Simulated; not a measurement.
# BiSeBr: guest atoms put in, part 2 of 2

The task, for BiSeBr: relax the crystal and put Li on empty sites and find the uptake energy and the swelling.

DFT r2SCAN, scalar-relativistic, plane waves, PAW. Earlier steps stand in the parts before.

## (5) A first look at the start

The input, input.yaml:

```yaml
crystal:
  lattice:
    - [8.0974473835, 0.0, 0.0]
    - [0.0, 4.1166032965, 0.0]
    - [0.0, 0.0, 11.5212263198]
  atoms:
    - { symbol: Bi, position: [0.8807293661, 0.25, 0.1270498598] }
    - { symbol: Bi, position: [0.3807293661, 0.25, 0.3729501402] }
    - { symbol: Bi, position: [0.6192706339, 0.75, 0.6270498598] }
    - { symbol: Bi, position: [0.1192706339, 0.75, 0.8729501402] }
    - { symbol: Se, position: [0.3074755727, 0.75, 0.5360810222] }
    - { symbol: Se, position: [0.1925244273, 0.25, 0.0360810222] }
    - { symbol: Se, position: [0.6925244273, 0.25, 0.4639189778] }
    - { symbol: Se, position: [0.8074755727, 0.75, 0.9639189778] }
    - { symbol: Br, position: [0.0364529013, 0.75, 0.2901968504] }
    - { symbol: Br, position: [0.5364529013, 0.75, 0.2098031496] }
    - { symbol: Br, position: [0.9635470987, 0.25, 0.7098031496] }
    - { symbol: Br, position: [0.4635470987, 0.25, 0.7901968504] }
    - { symbol: Li, position: [0.0333333333, 0.25, 0.4761904762] }
basis:
  ecutwfc: 500
kpoints:
  mp_grid: { grid: [2, 4, 2] }
hamiltonian:
  xc: r2scan
scf:
  occupations: { method: gaussian, width: 0.1 }
output:
  forces: true
  stress: true
  eigenvalues: true
```

The run is started by

```console
$ dft run input.yaml --threads 2 --pin off --max-ram 5120MiB --backend cpu --events-out ev --progress --plain --runs-dir out
```

Log (excerpt; [...] marks lines left out):

```text
[...]
SCF converged after 10 iterations
Free energy (F): -82941.636375 eV
[...]
E sigma→0 (E₀):  -82941.627818 eV
Entropy (-TS):   -0.017115 eV (-1.317 meV/atom)
Fermi energy:    7.712274 eV
[...]
--- Forces (eV/Å), atoms counted from 1 ---
  atom   1  Bi    -0.46424860     0.00000000    -0.53945552
  atom   2  Bi    -0.04756884     0.00000000    -0.71603206
  atom   3  Bi     0.38886821     0.00000000     0.36855563
  atom   4  Bi     0.32809785     0.00000000     0.34935489
  atom   5  Se    -0.34639121     0.00000000    -0.19265718
  atom   6  Se     0.08102053     0.00000000    -0.10005533
  atom   7  Se     0.27200127     0.00000000     0.38489074
  atom   8  Se    -0.05247508     0.00000000     0.15613526
[...]
--- Stress (GPa, compression-positive) ---
        1.747360       0.000000       0.897805
        0.000000       1.305129       0.000000
        0.897805       0.000000       0.503637
  P = ⅓ Tr σ = 1.1854 GPa (11.854 kbar)
--- Band table (eV; the first three rows and the last of 12) ---
[...]
```

Run time: 24 s. Hardware: 2 threads of AMD EPYC 9R14 (Zen 4), shared host; peak memory 1.6 GiB.

## (6) Case: 1 Li put on empty site 2 in one host cell

The empty site lies 2.64 Å from the nearest host atom; the cell of 1 host cell is widened for the start only if the site is tight.

The cell holds 4 Bi, 4 Se, 4 Br, 1 Li: a = 8.097 Å, b = 4.117 Å, c = 11.521 Å, α = 90.00°, β = 90.00°, γ = 90.00°.

## (7) Probe: one point at the start

Changes to input.yaml since step 5:

```diff
@@ -18,3 +18,3 @@
     - { symbol: Br, position: [0.4635470987, 0.25, 0.7901968504] }
-    - { symbol: Li, position: [0.0333333333, 0.25, 0.4761904762] }
+    - { symbol: Li, position: [0.0, 0.0, 0.5] }
 basis:
```

The run is started by

```console
$ dft run input.yaml --threads 2 --pin off --max-ram 5120MiB --backend cpu --events-out ev --progress --plain --runs-dir out
```

Log (excerpt; [...] marks lines left out):

```text
[...]
SCF converged after 9 iterations
Free energy (F): -82941.704207 eV
[...]
E sigma→0 (E₀):  -82941.694952 eV
Entropy (-TS):   -0.018510 eV (-1.424 meV/atom)
Fermi energy:    7.750788 eV
[...]
--- Forces (eV/Å), atoms counted from 1 ---
  atom   1  Bi    -0.39824467    -0.03072059    -0.44622045
  atom   2  Bi    -0.31703483    -0.00980091    -0.52344268
  atom   3  Bi     0.31703483     0.00980091     0.52344268
  atom   4  Bi     0.39824467     0.03072059     0.44622045
  atom   5  Se    -0.26597358    -0.06985638    -0.28678653
  atom   6  Se     0.06410382    -0.00295154    -0.12678538
  atom   7  Se     0.26597358     0.06985638     0.28678653
  atom   8  Se    -0.06410382     0.00295154     0.12678538
[...]
--- Stress (GPa, compression-positive) ---
        1.730519       0.261765       0.996681
        0.261765       1.494060      -0.131441
        0.996681      -0.131441       0.624495
  P = ⅓ Tr σ = 1.2830 GPa (12.830 kbar)
--- Band table (eV; the first three rows and the last of 12) ---
[...]
```

Wall time 19 s (2 threads of AMD EPYC 9R14 (Zen 4), shared host); peak memory 1.7 GiB.

## (8) Outcome

The summary covers parts 1 to 2. Changes of volume or cell count from the first structure of part 1.

```
                                                               quantity                                                                       value
                                                           relaxed cell  a = 8.097 Å, b = 4.117 Å, c = 11.521 Å, α = 90.00°, β = 90.00°, γ = 90.00°
                                                   space group (0.01 Å)                                                               Pnma (No. 62)
                                                                 volume                                                               32.00 Å³/atom
formation energy (elements from runs with the same settings, not shown)                                                               -0.63 eV/atom
                              1 Li put on empty site 1 in one host cell                                           last run: coarse probe, converged
                              1 Li put on empty site 2 in one host cell                                           last run: coarse probe, converged
```

**Reading.** The relaxed volume is 2.3 % smaller than at the start. The shape changed too: the edges of the input's cell moved by -5.4, -1.2, +4.6 %. Cases that were not finished in the time allowed give no energy. Spin-orbit coupling is left out, which matters for the bands of Bi. An odd count of electrons in a cell without spin polarisation forces a partly filled band, so those cells are metals by count; spin or a larger cell could change that.
